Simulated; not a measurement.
# ZrS: a line through an energy map

How does the energy of ZrS (Fm-3m, No. 225; 2 atoms in the cell) vary with equal normal strain along x, y and z, at amplitude of mode 6 (240 cm⁻¹) = −0.108 Å?

The COD entry's cell or inner coordinates are ideal or old and differ from later refinements, so a difference from it is no clean test against experiment.

Method: DFT PBE, scalar-relativistic, plane waves, PAW.

9 further runs of the same task are left out: 9 set aside as unsound or not needed.

## (1) Starting point

Symmetry: Fm-3m, No. 225, cubic system. The conventional cell has a = 5.229 Å, b = 5.229 Å, c = 5.229 Å, α = 90.00°, β = 90.00°, γ = 90.00°. Around Zr (site symmetry m-3m) lie 6 S at 2.61 Å. S (site symmetry m-3m) is surrounded by 6 Zr at 2.61 Å.

Coordinates:

```
CELL_PARAMETERS angstrom
0.00000 2.61426 2.61426
2.61426 0.00000 2.61426
2.61426 2.61426 0.00000
ATOMIC_POSITIONS crystal
Zr 0.00000 0.00000 0.00000
S 0.50000 0.50000 0.50000
```

It is the result of an earlier relaxation at this level (volume 17.87 Å³/atom; gap on the mesh: none (metal)).

## (2) The scan

The energy is mapped over a normal mode and a strain (zone-centre modes of the cell shown) (x along [1 0 0], y along [0 1 0], z along [0 0 1] of the conventional cell).

- amplitude of mode 6 (240 cm⁻¹), largest displacement in the unstrained cell: 11 values from −0.180 to 0.180 Å
- equal normal strain along x, y and z: 7 values from −2.50 to 2.50 %

Nothing else is relaxed (the pattern is fixed in fractional coordinates). Energies count from the relaxed high-symmetry cell. Points are written as (first, second).

The modes come from a phonon run on the reference cell, made beforehand.

Displacement patterns for an amplitude of 1 (Å):

| atom | x1 | y1 | z1 |
| --- | --- | --- | --- |
| Zr1 | 0.000 | 0.000 | -0.351 |
| S2 | 0.000 | 0.000 | 1.000 |

## (3) The run at (−0.108 Å, −1.67 %)

Input file input.yaml:

```yaml
crystal:
  lattice:
    - [0.0, 2.5706019569, 2.5706019569]
    - [2.5706019569, 0.0, 2.5706019569]
    - [2.5706019569, 2.5706019569, 0.0]
  atoms:
    - { symbol: Zr, position: [0.0072594569, 0.0072594569, -0.0072594569] }
    - { symbol: S, position: [0.4793440599, 0.4793440599, 0.5206559401] }
basis:
  ecutwfc: 420
kpoints:
  mp_grid: { grid: [14, 14, 14] }
hamiltonian:
  xc: pbe
scf:
  occupations: { method: gaussian, width: 0.15 }
output:
  forces: true
  stress: true
  eigenvalues: true
```

Run with:

```console
$ dft run input.yaml --threads 1 --pin off --max-ram 2048MiB --backend cpu --events-out ev --progress --plain --runs-dir out
```

Standard output (excerpt; [...] marks lines left out):

```text
Warning: RAYON_NUM_THREADS=1 ignored (pool sized by the plan → 1); use --threads N
[...]
Pseudopotentials: kind: paw
Pseudopotential: Zr, paw, valence charge 12, recommended cutoff 420 eV (normal), Zr.paw
Pseudopotential: S, paw, valence charge 6, recommended cutoff 420 eV (normal), S.paw
Functional definition: PBE
[...]
Crystal: 2 atoms, lattice volume = 33.973 Å³
Basis set: ecut = 420 eV, 645 PW (Γ), exchange–correlation on 50×50×50 points (8 copies of the dense FFT grid, shifted against one another)
Bands: 13, of which v1, the nominal top of the filled ones, is band 9 counted from 1 (8 counted from 0)
Symmetry: 8 space group operations
Space group: I4mm (ITA 107), of the structure as read, at distance tolerance 3.2e-5 Å
k-points: 244 of 2744 (time reversal used)
[...]
SCF iter   1: F=—  HF=-5088.578868 eV  |F-HF|=—  |Δ(HF+E_count)|=         —  Δρ=1.99e-3  dr2=9.90e-4  ethr=1.77e-3  ⟨swp⟩=5.6  Hψ=40331  notcnv=0
[...]
SCF iter   6: F=-5088.576494 eV  HF=-5088.576494 eV  |F-HF|=1.85e-9  |Δ(HF+E_count)|=   6.76e-8  Δρ=3.43e-6  dr2=2.48e-9  ethr=5.56e-10  ⟨swp⟩=6.9  Hψ=16757  notcnv=0
[...]
SCF converged after 6 iterations
Free energy (F): -5088.576494 eV
[...]
E sigma→0 (E₀):  -5088.568364 eV
Entropy (-TS):   -0.016259 eV (-8.129 meV/atom)
Fermi energy:    15.631298 eV
[...]
--- Forces (eV/Å), atoms counted from 1 ---
  atom   1  Zr     0.00000000     0.00000000    -1.07542606
  atom   2  S     -0.00000000     0.00000000     1.07542781
[...]
--- Stress (GPa, compression-positive) ---
        7.123340       0.000000       0.000000
        0.000000       7.123340       0.000000
        0.000000       0.000000      12.980146
  P = ⅓ Tr σ = 9.0756 GPa (90.756 kbar)
--- Band table (eV; the first three rows and the last of 244) ---
  k-point 0: bands = ["-34.1866", "-12.1839", "-12.1575", "-12.1575", "-0.4894", "11.8694", "11.9026", "11.9026", "14.1998", "14.3906", "14.3906", "14.9297", "15.2400", "18.0188", "22.7418", "28.2941", "28.2941"]
[...]
```

Run time: 10 s. Hardware: 1 thread of AMD EPYC 7R43 (Zen 3), shared host; peak memory 0.5 GiB.

That is 113 meV from the zero.

## (4) Point (−0.108 Å, −0.83 %)

input.yaml: that of step 3 with these lines changed.

```diff
@@ -2,5 +2,5 @@
   lattice:
-    - [0.0, 2.5706019569, 2.5706019569]
-    - [2.5706019569, 0.0, 2.5706019569]
-    - [2.5706019569, 2.5706019569, 0.0]
+    - [0.0, 2.5925617418, 2.5925617418]
+    - [2.5925617418, 0.0, 2.5925617418]
+    - [2.5925617418, 2.5925617418, 0.0]
   atoms:
@@ -20 +20,5 @@
   eigenvalues: true
+  write_density: true
+  write_potential: true
+  elf: true
+  volumetric_format: npy
```

Run with:

```console
$ dft run input.yaml --threads 1 --pin off --max-ram 2048MiB --backend cpu --events-out ev --progress --plain --runs-dir out
```

Standard output (excerpt; [...] marks lines left out):

```text
[...]
SCF converged after 6 iterations
Free energy (F): -5088.614696 eV
[...]
E sigma→0 (E₀):  -5088.606345 eV
Entropy (-TS):   -0.016703 eV (-8.351 meV/atom)
Fermi energy:    15.202433 eV
[...]
--- Forces (eV/Å), atoms counted from 1 ---
  atom   1  Zr     0.00000000     0.00000000    -0.95447917
  atom   2  S     -0.00000000     0.00000000     0.95448461
[...]
--- Stress (GPa, compression-positive) ---
        3.155846       0.000000       0.000000
        0.000000       3.155846       0.000000
        0.000000       0.000000       8.553893
  P = ⅓ Tr σ = 4.9552 GPa (49.552 kbar)
--- Band table (eV; the first three rows and the last of 244) ---
  k-point 0: bands = ["-34.6765", "-12.6698", "-12.6463", "-12.6463", "-0.8041", "11.4481", "11.4866", "11.4866", "13.8266", "14.0056", "14.0056", "14.5300", "14.8299", "17.3635", "22.3057", "27.6227", "27.6227"]
[...]
```

It took 16 s on 1 thread of AMD EPYC 7R43 (Zen 3), shared host; peak memory 0.5 GiB.

Axes a, b and c in the maps are those of this run's conventional cell (a, b, c = 3.666, 3.666, 5.185 Å).

Density in a lattice plane of the grid's cell (edges 3.67 and 5.19 Å, at 0.000 of the third edge), which holds Zr and S.

Ten even steps from ' ' (0.08 e/Å³) to '@' (3.93 e/Å³):
```
%%@@@@++..              ..++@@@@
@@%%**--..              ..--**%%
====::..                  ..::==
....                          ..
....                          ..
......                      ....
::::::..                  ..::::
::::::::..              ..::::::
  ..::::..              ..::::..
  ..::::..              ..::::..
..::::::..              ..::::::
::::::..                  ..::::
......                      ....
                                
                                
                                
--::..                      ..::
%%##++::                  ::++##
@@@@%%==..              ..==%%@@
**@@@@++::              ::++@@@@
```
Columns run along the first of these edges and rows up along the second, over one cell in 16 and 20 even steps from the bottom left corner. Atoms in the plane (fractional): Zr at (0.00, 0.99), S at (0.00, 0.52).

ELF in the same plane.

Ten even steps from '0' (0.01) to '9' (0.83):
```
2599521222125995
8897411121114798
8764111121111467
3321111111111123
4443321111123344
9987642111246789
9999863212368999
5689974212479986
0169985222589962
0169985323589961
3589975323579985
8999864222468999
9998753222357899
6665432111234566
2222211111112222
2211111111111112
7753111111111357
9997311111113799
4698511121115896
0389621121126983
```
Columns run along the first of these edges and rows up along the second, over one cell in 16 and 20 even steps from the bottom left corner. Atoms in the plane (fractional): Zr at (0.00, 0.99), S at (0.00, 0.52).

Both are smooth fields of the valence electrons: close to the nuclei they are not physical.

Maxima of ELF outside the ion cores: 0.85 in the shell around S, 0.8 Å from S.

On the map this point reads 75 meV.

## (5) Point (−0.108 Å, 0.00 %)

Input file input.yaml:

```yaml
crystal:
  lattice:
    - [0.0, 2.6142601006, 2.6142601006]
    - [2.6142601006, 0.0, 2.6142601006]
    - [2.6142601006, 2.6142601006, 0.0]
  atoms:
    - { symbol: Zr, position: [0.0072594569, 0.0072594569, -0.0072594569] }
    - { symbol: S, position: [0.4793440599, 0.4793440599, 0.5206559401] }
basis:
  ecutwfc: 420
kpoints:
  mp_grid: { grid: [14, 14, 14] }
hamiltonian:
  xc: pbe
scf:
  occupations: { method: gaussian, width: 0.15 }
output:
  forces: true
  stress: true
  eigenvalues: true
```

Run with:

```console
$ dft run input.yaml --threads 1 --pin off --max-ram 2048MiB --backend cpu --events-out ev --progress --plain --runs-dir out
```

Standard output (excerpt; [...] marks lines left out):

```text
Warning: RAYON_NUM_THREADS=1 ignored (pool sized by the plan → 1); use --threads N
[...]
[... 4 set-up lines as earlier in the session ...]
[...]
Crystal: 2 atoms, lattice volume = 35.734 Å³
Basis set: ecut = 420 eV, 725 PW (Γ), exchange–correlation on 50×50×50 points (8 copies of the dense FFT grid, shifted against one another)
Bands: 13, of which v1, the nominal top of the filled ones, is band 9 counted from 1 (8 counted from 0)
[... 1 set-up line as earlier in the session ...]
Space group: I4mm (ITA 107), of the structure as read, at distance tolerance 3.3e-5 Å
k-points: 244 of 2744 (time reversal used)
[...]
SCF iter   1: F=—  HF=-5088.633850 eV  |F-HF|=—  |Δ(HF+E_count)|=         —  Δρ=1.98e-3  dr2=8.71e-4  ethr=1.77e-3  ⟨swp⟩=5.5  Hψ=39844  notcnv=0
[...]
SCF iter   6: F=-5088.631787 eV  HF=-5088.631787 eV  |F-HF|=4.98e-10  |Δ(HF+E_count)|=   4.48e-8  Δρ=3.82e-6  dr2=4.07e-9  ethr=5.56e-10  ⟨swp⟩=6.9  Hψ=17241  notcnv=0
[...]
SCF converged after 6 iterations
Free energy (F): -5088.631787 eV
[...]
E sigma→0 (E₀):  -5088.623205 eV
Entropy (-TS):   -0.017165 eV (-8.582 meV/atom)
Fermi energy:    14.789673 eV
[...]
--- Forces (eV/Å), atoms counted from 1 ---
  atom   1  Zr     0.00000000     0.00000000    -0.84211624
  atom   2  S     -0.00000000    -0.00000000     0.84211502
[...]
--- Stress (GPa, compression-positive) ---
       -0.326129       0.000000       0.000000
        0.000000      -0.326129       0.000000
        0.000000       0.000000       4.648811
  P = ⅓ Tr σ = 1.3322 GPa (13.322 kbar)
--- Band table (eV; the first three rows and the last of 244) ---
  k-point 0: bands = ["-35.1482", "-13.1374", "-13.1165", "-13.1165", "-1.1041", "11.0456", "11.0885", "11.0885", "13.4667", "13.6352", "13.6352", "14.1452", "14.4354", "16.7374", "21.8856", "26.9797", "26.9797"]
[...]
```

Wall time 10 s (1 thread of AMD EPYC 7R43 (Zen 3), shared host); peak memory 0.5 GiB.

Energy on the map's scale: 58 meV.

## (6) Variant: xc_grid 4

input.yaml: that of step 5 with these lines changed.

```diff
@@ -10,2 +10,3 @@
   ecutwfc: 420
+  xc_grid: 4
 kpoints:
@@ -18,3 +19,3 @@
   forces: true
+  eigenvalues: true
   stress: true
-  eigenvalues: true
```

Run with:

```console
$ dft run input.yaml --threads 1 --pin off --max-ram 2048MiB --backend cpu --events-out ev --progress --plain --runs-dir out
```

Standard output (excerpt; [...] marks lines left out):

```text
Warning: RAYON_NUM_THREADS=1 ignored (pool sized by the plan → 1); use --threads N
[...]
[... 4 set-up lines as earlier in the session ...]
[...]
Crystal: 2 atoms, lattice volume = 35.734 Å³
Basis set: ecut = 420 eV, 725 PW (Γ), exchange–correlation on 100×100×100 points (64 copies of the dense FFT grid, shifted against one another)
Bands: 13, of which v1, the nominal top of the filled ones, is band 9 counted from 1 (8 counted from 0)
[... 2 set-up lines as earlier in the session ...]
k-points: 244 of 2744 (time reversal used)
[...]
SCF iter   1: F=—  HF=-5088.633824 eV  |F-HF|=—  |Δ(HF+E_count)|=         —  Δρ=1.98e-3  dr2=8.71e-4  ethr=1.77e-3  ⟨swp⟩=5.5  Hψ=39844  notcnv=0
[...]
SCF iter   6: F=-5088.631790 eV  HF=-5088.631790 eV  |F-HF|=5.37e-10  |Δ(HF+E_count)|=   4.57e-8  Δρ=3.78e-6  dr2=3.94e-9  ethr=5.56e-10  ⟨swp⟩=6.9  Hψ=17224  notcnv=0
[...]
SCF converged after 6 iterations
Free energy (F): -5088.631790 eV
[...]
E sigma→0 (E₀):  -5088.623208 eV
Entropy (-TS):   -0.017165 eV (-8.582 meV/atom)
Fermi energy:    14.789673 eV
[...]
--- Forces (eV/Å), atoms counted from 1 ---
  atom   1  Zr     0.00000000     0.00000000    -0.84211768
  atom   2  S     -0.00000000    -0.00000000     0.84211575
[...]
--- Stress (GPa, compression-positive) ---
       -0.326111       0.000000       0.000000
        0.000000      -0.326111       0.000000
        0.000000       0.000000       4.648825
  P = ⅓ Tr σ = 1.3322 GPa (13.322 kbar)
--- Band table (eV; the first three rows and the last of 244) ---
  k-point 0: bands = ["-35.1482", "-13.1374", "-13.1165", "-13.1165", "-1.1041", "11.0456", "11.0885", "11.0885", "13.4667", "13.6352", "13.6352", "14.1452", "14.4354", "16.7374", "21.8856", "26.9797", "26.9797"]
[...]
```

Wall time 11 s (1 thread of AMD EPYC 7R43 (Zen 3), shared host); peak memory 0.55 GiB.

| run | ending | energy change | pressure (GPa) | gap (eV) | force (eV/Å) | cycles | time |
| --- | --- | --- | --- | --- | --- | --- | --- |
| step 5 | converged | 0 | 1.3 | 0.00 | 0.84 | 6 | 10 s |
| variant | converged | 0.0 meV/atom | 1.3 | 0.00 | 0.84 | 6 | 11 s |

Changing the numerical grids hardly moves the energy: 0.0 meV/atom.

[end of part 1 of 2]
